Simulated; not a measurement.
Program: an electronic-structure code.

Input:

```yaml
crystal:
  lattice:
    - [-6.517026, 6.517026, 2.624036]
    - [6.517026, -6.517026, 2.624036]
    - [6.517026, 6.517026, -2.624036]
  atoms:
    - { symbol: Si, position: [0.24322165, 0.4069038, 0.59595769] }
    - { symbol: Si, position: [0.35638685, 0.78076866, 0.17568446] }
    - { symbol: B, position: [0.61207101, 0.18031352, 0.8283168] }
    - { symbol: Si, position: [0.75490042, 0.35908726, 0.15300688] }
    - { symbol: Si, position: [0.19796954, 0.60289329, 0.83336866] }
    - { symbol: Si, position: [0.77825138, 0.6224957, 0.38459195] }
    - { symbol: Si, position: [0.64692732, 0.83461249, 0.42059637] }
    - { symbol: O, position: [0.93362021, 0.16429196, 0.48354754] }
    - { symbol: O, position: [0.07772414, 0.59656158, 0.21632093] }
    - { symbol: O, position: [0.39733963, 0.88624388, 0.7938827] }
    - { symbol: O, position: [0.74861805, 0.51444254, 0.52515162] }
    - { symbol: O, position: [0.0459118, 0.79940662, 0.5099624] }
    - { symbol: O, position: [0.86923151, 0.34957307, 0.7941957] }
    - { symbol: O, position: [0.57327612, 0.0967756, 0.21608784] }
    - { symbol: O, position: [0.46248273, 0.68428527, 0.53474255] }
    - { symbol: O, position: [0.24076148, 0.48736606, 0.75265375] }
    - { symbol: O, position: [0.47928858, 0.75705894, 0.27198734] }
    - { symbol: O, position: [0.52597749, 0.21525843, 0.73452538] }
    - { symbol: O, position: [0.71138864, 0.4809861, 0.2266008] }
    - { symbol: O, position: [0.31562836, 0.30711283, 0.59633335] }
    - { symbol: O, position: [0.30116606, 0.67228093, 0.00898249] }
    - { symbol: O, position: [0.66455981, 0.28165833, -0.01799737] }
    - { symbol: O, position: [0.69843131, 0.71454244, 0.36631498] }
total_charge: -1
basis:
  ecutwfc: 420.0
kpoints:
  mp_grid: { grid: [2, 2, 1] }
hamiltonian:
  xc: pbe
  dispersion: d3bj
  pseudopotentials: { kind: paw, paw: { folder: soft_1 } }
scf:
  occupations: { method: fermi_dirac, width: 0.05 }
  lower_state_search: "off"
  max_iter: 56
neb:
  images: 7
  f_tol: 0.05
  initial_path: idpp
  max_iterations: 8
  spring: { min: 2.0, max: 10.0 }
  final_atoms:
    - { symbol: Si, position: [0.31370556, 0.48827617, 0.61637225] }
    - { symbol: Si, position: [0.33049319, 0.7301073, 0.18438367] }
    - { symbol: B, position: [0.39564567, 0.27757224, 0.56652626] }
    - { symbol: Si, position: [0.73230316, 0.2957556, 0.17085115] }
    - { symbol: Si, position: [0.21524401, 0.64124099, 0.85014426] }
    - { symbol: Si, position: [0.76411793, 0.58687036, 0.38539521] }
    - { symbol: Si, position: [0.70673319, 0.86998528, 0.42078765] }
    - { symbol: O, position: [1.0093133, 0.1987829, 0.49798794] }
    - { symbol: O, position: [0.04748916, 0.50962728, 0.23762225] }
    - { symbol: O, position: [0.39442977, 0.94994715, 0.89328029] }
    - { symbol: O, position: [0.5331489, 0.34777984, 0.46782769] }
    - { symbol: O, position: [0.08504588, 0.82278474, 0.47446865] }
    - { symbol: O, position: [0.93648258, 0.45290105, 0.75525774] }
    - { symbol: O, position: [0.50051666, 0.02402544, 0.23134656] }
    - { symbol: O, position: [0.5180205, 0.73107447, 0.53302494] }
    - { symbol: O, position: [0.32819148, 0.59550039, 0.7632365] }
    - { symbol: O, position: [0.53764561, 0.79220502, 0.27321063] }
    - { symbol: O, position: [0.17337345, 0.01396762, 0.58678541] }
    - { symbol: O, position: [0.72181024, 0.45397384, 0.23226701] }
    - { symbol: O, position: [0.44462499, 0.44303379, 0.65221541] }
    - { symbol: O, position: [0.26581085, 0.62188479, 0.01537984] }
    - { symbol: O, position: [0.68747343, 0.20914631, -0.00229453] }
  order_check: false
```

Command:

```bash
$ dft run input.yaml --threads 1 --pin off --max-ram 3072MiB --backend cpu --events-out ev --progress --plain --runs-dir out
```

Does this input run?

The program refused the input.

```
Error: invalid value for `neb.final_atoms`: lists 22 atoms but crystal.atoms has 23 — the final endpoint must contain the same atoms in the same order
```

The PBE-D3(BJ) path search behind this (23 atoms in its input) lasted 0.03 s of wall time on one thread of Arm Neoverse V1. The host was shared with other jobs. The program was a development build.
